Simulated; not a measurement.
# C6H16Ge: one molecule under many settings, part 2 of 2

Gaussian basis; the settings change from run to run. The steps go on from the part before.

## 8. MP2/def2-TZVPP

This run has finite nuclei, a point charge of 2.00 e beside it, relativity set to none.

The input, in.yaml:

```yaml
crystal:
  periodic: [false, false, false]
  atoms:
    - {symbol: C, position_ang: [-0.027706, -1.527749, -1.288169]}
    - {symbol: C, position_ang: [0.134350, -1.481070, 0.225010]}
    - {symbol: C, position_ang: [-0.423960, -2.737097, 0.881052]}
    - {symbol: Ge, position_ang: [-0.699403, 0.122724, 1.019104]}
    - {symbol: C, position_ang: [0.023715, 1.826788, 0.326240]}
    - {symbol: C, position_ang: [-0.581867, 2.219330, -1.014687]}
    - {symbol: C, position_ang: [1.545435, 1.789859, 0.270601]}
    - {symbol: H, position_ang: [0.417589, -2.441087, -1.698344]}
    - {symbol: H, position_ang: [-1.083556, -1.524873, -1.576422]}
    - {symbol: H, position_ang: [0.451804, -0.680027, -1.782747]}
    - {symbol: H, position_ang: [1.202282, -1.409395, 0.462412]}
    - {symbol: H, position_ang: [0.062396, -3.634570, 0.482769]}
    - {symbol: H, position_ang: [-1.497052, -2.838871, 0.691286]}
    - {symbol: H, position_ang: [-0.279332, -2.734036, 1.964303]}
    - {symbol: H, position_ang: [-0.469755, 0.072954, 2.548713]}
    - {symbol: H, position_ang: [-2.224645, 0.064399, 0.760943]}
    - {symbol: H, position_ang: [-0.276587, 2.574142, 1.069838]}
    - {symbol: H, position_ang: [-1.671686, 2.280877, -0.967915]}
    - {symbol: H, position_ang: [-0.327369, 1.501864, -1.799634]}
    - {symbol: H, position_ang: [-0.206855, 3.196682, -1.338253]}
    - {symbol: H, position_ang: [1.900626, 1.047774, -0.450984]}
    - {symbol: H, position_ang: [1.987301, 1.544370, 1.240115]}
    - {symbol: H, position_ang: [1.949275, 2.759812, -0.039531]}
basis:
  gaussian: {orbitals: def2-TZVPP, nuclear_model: gaussian, point_charges: [{charge: 2.00, position_ang: [5.259, -0.743, 0.367]}]}
hamiltonian: {xc: {name: HF}, pseudopotentials: {relativity: none}}
correlation: {method: mp2}
output: {forces: true}
```

Run with:

```bash
dft run in.yaml --threads 4 --pin off --events-out ev --progress --plain --max-ram 46080MiB --backend cuda --devices 0, --max-vram 37GiB
```

The program printed, shortened:

```text
Functional definition: HF
  name "HF"
  cite "Fock, Z. Phys. 61, 126 (1930) doi:10.1007/BF01340294"
  parent pbe
[...]
2657 factors; integrals over basis functions are off by at most 1.4e-3 eV
[...]
mean field -62912.12285321 eV, -2311.9778714871 hartree, gradient 8.4e-7 eV, S^2 0.000000; 0 other end points of the search recorded, 0 dependent functions left out
15 core orbitals not correlated: weight in the atoms' cores, before any rotation towards them, 1.000 or more for the frozen orbitals, at most 0.000 for the correlated occupied ones
reference -62912.12285321 eV, -2311.9778714871 hartree; 27, 27 occupied and 416, 416 virtual orbitals, 2657 factors
second order -36.44030071 eV of doubles, -0.00000000 eV of singles
[...]
Total energy: -62948.56315392 eV, -2313.3170278379 hartree
Atom 0 at    -0.027706    -1.527749    -1.288169 Å, force     0.084212    -0.075547    -0.242545 eV/Å
[...]
Atom 13 at    -0.279332    -2.734036     1.964303 Å, force    -0.058119     0.012021    -0.099087 eV/Å
Atom 14 at    -0.469755     0.072954     2.548713 Å, force     0.090110    -0.012085    -0.278139 eV/Å
Atom 15 at    -2.224645     0.064399     0.760943 Å, force     0.426352    -0.011401     0.003680 eV/Å
Atom 16 at    -0.276587     2.574142     1.069838 Å, force     0.140692    -0.087117    -0.082463 eV/Å
Atom 17 at    -1.671686     2.280877    -0.967915 Å, force     0.169713    -0.016151     0.038606 eV/Å
Atom 18 at    -0.327369     1.501864    -1.799634 Å, force    -0.043572     0.042105     0.072724 eV/Å
Atom 19 at    -0.206855     3.196682    -1.338253 Å, force    -0.074396    -0.107976     0.051007 eV/Å
Atom 20 at     1.900626     1.047774    -0.450984 Å, force    -0.099979    -0.140066    -0.220681 eV/Å
Atom 21 at     1.987301     1.544370     1.240115 Å, force    -0.071705     0.039173     0.183607 eV/Å
Atom 22 at     1.949275     2.759812    -0.039531 Å, force    -0.014048    -0.080802     0.015182 eV/Å
Dipole moment:    -0.693921     0.149744    -0.118247 e Å
```

It took 4.4 s on 1 × H100 (card shared with other runs) with 4 threads of AMD EPYC 7R13, shared host; peak host memory 1.6 GiB.

Largest force 0.704 eV/Å, dipole 3.46 D.

## 9. B3LYP/cc-pVTZ

Set apart from the defaults: atoms shaken by 0.03 Å, a grid of angular degree 47, D3(BJ) dispersion.

The input, in.yaml:

```yaml
crystal:
  periodic: [false, false, false]
  atoms:
    - {symbol: C, position_ang: [-0.067869, -1.523135, -1.241668]}
    - {symbol: C, position_ang: [0.140708, -1.553956, 0.259396]}
    - {symbol: C, position_ang: [-0.427439, -2.717187, 0.862917]}
    - {symbol: Ge, position_ang: [-0.683183, 0.129274, 1.012801]}
    - {symbol: C, position_ang: [0.011832, 1.845703, 0.331730]}
    - {symbol: C, position_ang: [-0.568228, 2.218682, -1.023585]}
    - {symbol: C, position_ang: [1.520716, 1.811784, 0.247464]}
    - {symbol: H, position_ang: [0.424002, -2.426693, -1.766231]}
    - {symbol: H, position_ang: [-1.118880, -1.554624, -1.585742]}
    - {symbol: H, position_ang: [0.446847, -0.716656, -1.759328]}
    - {symbol: H, position_ang: [1.226103, -1.443420, 0.447361]}
    - {symbol: H, position_ang: [0.063177, -3.699771, 0.533123]}
    - {symbol: H, position_ang: [-1.479792, -2.806983, 0.704494]}
    - {symbol: H, position_ang: [-0.274795, -2.724615, 2.027538]}
    - {symbol: H, position_ang: [-0.440393, 0.078757, 2.587775]}
    - {symbol: H, position_ang: [-2.191687, 0.056002, 0.746940]}
    - {symbol: H, position_ang: [-0.258950, 2.577992, 1.055765]}
    - {symbol: H, position_ang: [-1.657573, 2.297138, -0.925369]}
    - {symbol: H, position_ang: [-0.303580, 1.496035, -1.814857]}
    - {symbol: H, position_ang: [-0.196283, 3.160290, -1.331616]}
    - {symbol: H, position_ang: [1.949628, 0.981259, -0.461146]}
    - {symbol: H, position_ang: [2.016628, 1.529143, 1.247620]}
    - {symbol: H, position_ang: [1.873558, 2.779580, -0.066636]}
basis:
  gaussian: {orbitals: cc-pVTZ, final_grid: {core_spheres: 20, valence_spheres: 16, degree: 47}}
hamiltonian: {xc: {name: B3LYP}, dispersion: d3bj}
output: {forces: true}
```

The command is unchanged.

The program printed, shortened:

```text
Functional definition: B3LYP
  name "B3LYP"
  cite "Stephens, Devlin, Chabalowski & Frisch, J. Phys. Chem. 98, 11623 (1994) doi:10.1021/j100096a001"
  cite "Becke, Phys. Rev. A 38, 3098 (1988) doi:10.1103/PhysRevA.38.3098"
  cite "Lee, Yang & Parr, Phys. Rev. B 37, 785 (1988) doi:10.1103/PhysRevB.37.785"
  cite "Vosko, Wilk & Nusair, Can. J. Phys. 58, 1200 (1980) doi:10.1139/p80-159"
[...]
2358 factors; their error is unknown
[...]
mean field -63006.09064908 eV, -2315.4311242916 hartree, gradient 1.9e-5 eV, S^2 0.000000; 0 other end points of the search recorded, 0 dependent functions left out
[...]
reference -63006.09101415 eV, -2315.4311377075 hartree; 42, 42 occupied and 405, 405 virtual orbitals, 2358 factors
Total energy: -63007.08225580 eV, -2315.4675651663 hartree
Atom 0 at    -0.067869    -1.523135    -1.241668 Å, force     0.783634    -1.606786    -1.949401 eV/Å
[...]
Atom 13 at    -0.274795    -2.724615     2.027538 Å, force    -0.336470     0.043406    -1.945258 eV/Å
Atom 14 at    -0.440393     0.078757     2.587775 Å, force    -0.142489     0.059144    -0.629333 eV/Å
Atom 15 at    -2.191687     0.056002     0.746940 Å, force    -0.231577    -0.029701    -0.002889 eV/Å
Atom 16 at    -0.258950     2.577992     1.055765 Å, force    -0.348577     0.642238     0.598114 eV/Å
Atom 17 at    -1.657573     2.297138    -0.925369 Å, force     0.137823    -0.064053    -0.390332 eV/Å
Atom 18 at    -0.303580     1.496035    -1.814857 Å, force    -0.246806     0.185686     0.387972 eV/Å
Atom 19 at    -0.196283     3.160290    -1.331616 Å, force     0.391816     1.130960    -0.384070 eV/Å
Atom 20 at     1.949628     0.981259    -0.461146 Å, force    -0.969679     1.626902     0.913493 eV/Å
Atom 21 at     2.016628     1.529143     1.247620 Å, force    -0.730661     0.684596    -1.249766 eV/Å
Atom 22 at     1.873558     2.779580    -0.066636 Å, force     0.499349     0.284093    -0.176263 eV/Å
Dipole moment:     0.112627     0.090367    -0.133860 e Å
```

It took 3.2 s on 1 × H100 (card shared with other runs) with 4 threads of AMD EPYC 7R13, shared host; peak host memory 1.1 GiB.

Largest force 4.961 eV/Å, dipole 0.95 D.

## 10. revPBE0/def2-mTZVP

This run has D3(BJ) with three-body dispersion, relativity set to none.

The input, in.yaml:

```yaml
crystal:
  periodic: [false, false, false]
  atoms:
    - {symbol: C, position_ang: [-0.027706, -1.527749, -1.288169]}
    - {symbol: C, position_ang: [0.134350, -1.481070, 0.225010]}
    - {symbol: C, position_ang: [-0.423960, -2.737097, 0.881052]}
    - {symbol: Ge, position_ang: [-0.699403, 0.122724, 1.019104]}
    - {symbol: C, position_ang: [0.023715, 1.826788, 0.326240]}
    - {symbol: C, position_ang: [-0.581867, 2.219330, -1.014687]}
    - {symbol: C, position_ang: [1.545435, 1.789859, 0.270601]}
    - {symbol: H, position_ang: [0.417589, -2.441087, -1.698344]}
    - {symbol: H, position_ang: [-1.083556, -1.524873, -1.576422]}
    - {symbol: H, position_ang: [0.451804, -0.680027, -1.782747]}
    - {symbol: H, position_ang: [1.202282, -1.409395, 0.462412]}
    - {symbol: H, position_ang: [0.062396, -3.634570, 0.482769]}
    - {symbol: H, position_ang: [-1.497052, -2.838871, 0.691286]}
    - {symbol: H, position_ang: [-0.279332, -2.734036, 1.964303]}
    - {symbol: H, position_ang: [-0.469755, 0.072954, 2.548713]}
    - {symbol: H, position_ang: [-2.224645, 0.064399, 0.760943]}
    - {symbol: H, position_ang: [-0.276587, 2.574142, 1.069838]}
    - {symbol: H, position_ang: [-1.671686, 2.280877, -0.967915]}
    - {symbol: H, position_ang: [-0.327369, 1.501864, -1.799634]}
    - {symbol: H, position_ang: [-0.206855, 3.196682, -1.338253]}
    - {symbol: H, position_ang: [1.900626, 1.047774, -0.450984]}
    - {symbol: H, position_ang: [1.987301, 1.544370, 1.240115]}
    - {symbol: H, position_ang: [1.949275, 2.759812, -0.039531]}
basis:
  gaussian: {orbitals: def2-mTZVP}
hamiltonian: {xc: {name: revPBE0}, dispersion: d3bjatm, pseudopotentials: {relativity: none}}
output: {forces: true}
```

Run with:

```bash
dft run in.yaml --threads 4 --pin off --events-out ev --progress --plain --max-ram 46080MiB --backend cpu
```

The program printed, shortened:

```text
Functional definition: revPBE0
  name "revPBE0"
  cite "Zhang & Yang, Phys. Rev. Lett. 80, 890 (1998) doi:10.1103/PhysRevLett.80.890"
  cite "Adamo & Barone, J. Chem. Phys. 110, 6158 (1999) doi:10.1063/1.478522"
  cite "Perdew, Burke & Ernzerhof, Phys. Rev. Lett. 77, 3865 (1996) doi:10.1103/PhysRevLett.77.3865"
[...]
1980 factors; integrals over basis functions are off by at most 1.1e-3 eV
[...]
mean field -62996.76114264 eV, -2315.0882712536 hartree, gradient 4.4e-5 eV, S^2 0.000000; 0 other end points of the search recorded, 0 dependent functions left out
[...]
reference -62996.76119942 eV, -2315.0882733402 hartree; 42, 42 occupied and 156, 156 virtual orbitals, 1980 factors
Total energy: -62997.97793449 eV, -2315.1329875292 hartree
Atom 0 at    -0.027706    -1.527749    -1.288169 Å, force    -0.008066    -0.003352    -0.088355 eV/Å
[...]
Atom 13 at    -0.279332    -2.734036     1.964303 Å, force     0.003962    -0.005567     0.008381 eV/Å
Atom 14 at    -0.469755     0.072954     2.548713 Å, force     0.004631     0.001639     0.050480 eV/Å
Atom 15 at    -2.224645     0.064399     0.760943 Å, force    -0.043050    -0.001199     0.000713 eV/Å
Atom 16 at    -0.276587     2.574142     1.069838 Å, force     0.015063     0.040689    -0.011855 eV/Å
Atom 17 at    -1.671686     2.280877    -0.967915 Å, force    -0.008200     0.003466    -0.001174 eV/Å
Atom 18 at    -0.327369     1.501864    -1.799634 Å, force    -0.004379     0.012150     0.009270 eV/Å
Atom 19 at    -0.206855     3.196682    -1.338253 Å, force    -0.001900     0.008037    -0.004179 eV/Å
Atom 20 at     1.900626     1.047774    -0.450984 Å, force    -0.002657     0.004881     0.007718 eV/Å
Atom 21 at     1.987301     1.544370     1.240115 Å, force     0.006475    -0.001389     0.008347 eV/Å
Atom 22 at     1.949275     2.759812    -0.039531 Å, force     0.005714     0.005469     0.000823 eV/Å
Dipole moment:     0.127661     0.028397    -0.095686 e Å
```

Wall time 6 s (4 threads of AMD EPYC 7R13, shared host); peak memory 0.73 GiB.

Largest force 0.095 eV/Å, dipole 0.78 D.

## 11. All runs side by side

| level | charge | multiplicity | geometry | functions | energy (eV) | time |
| --- | --- | --- | --- | --- | --- | --- |
| BLYP/x2c-TZVPPall | 0 | 1 | shaken | 458 | -63598.436 | 3.3 s |
| rPW86-PBE/pcseg-2 | 0 | 1 | shaken | 447 | -63037.759 | 2.9 s |
| r2SCANh/6-31G* | 0 | 1 | relaxed | 157 | -62989.033 | 13 s |
| rPW86-PBE/def2-TZVPP | 0 | 1 | relaxed | 458 | -63041.720 | 3.5 s |
| PBE0/aug-cc-pVTZ | -1 | 2 | shaken | 703 | -62977.773 | 57 s |
| BLYP/cc-pVTZ-DK | 0 | 3 | relaxed | 447 | -63591.796 | 16 s |
| MP2/def2-TZVPP | 0 | 1 | relaxed, point charge | 458 | -62948.563 | 4.4 s |
| B3LYP/cc-pVTZ | 0 | 1 | shaken | 447 | -63007.082 | 3.2 s |
| revPBE0/def2-mTZVP | 0 | 1 | relaxed | 198 | -62997.978 | 6 s |

## 12. Outcome

This closing draws on all 2 parts.

| quantity | value |
| --- | --- |
| runs | 9 |
| quickest | rPW86-PBE/pcseg-2, 2.9 s |
| slowest | PBE0/aug-cc-pVTZ, 57 s |
| spread of total energies, same state and geometry | 52.7 eV |
| dipole, same state and geometry | 0.78 to 0.81 D |

PBE0/aug-cc-pVTZ took 19 times as long as rPW86-PBE/pcseg-2. The jobs differ in tasks and options as well as level. The totals spread over 53 eV; they can't be compared across methods or bases. At the PBE0-D4/def2-TZVP geometry and in the same state, the sound runs without point charges leave forces up to 0.32 eV/Å (rPW86-PBE/def2-TZVPP), against 8.9 eV/Å where the atoms were moved.
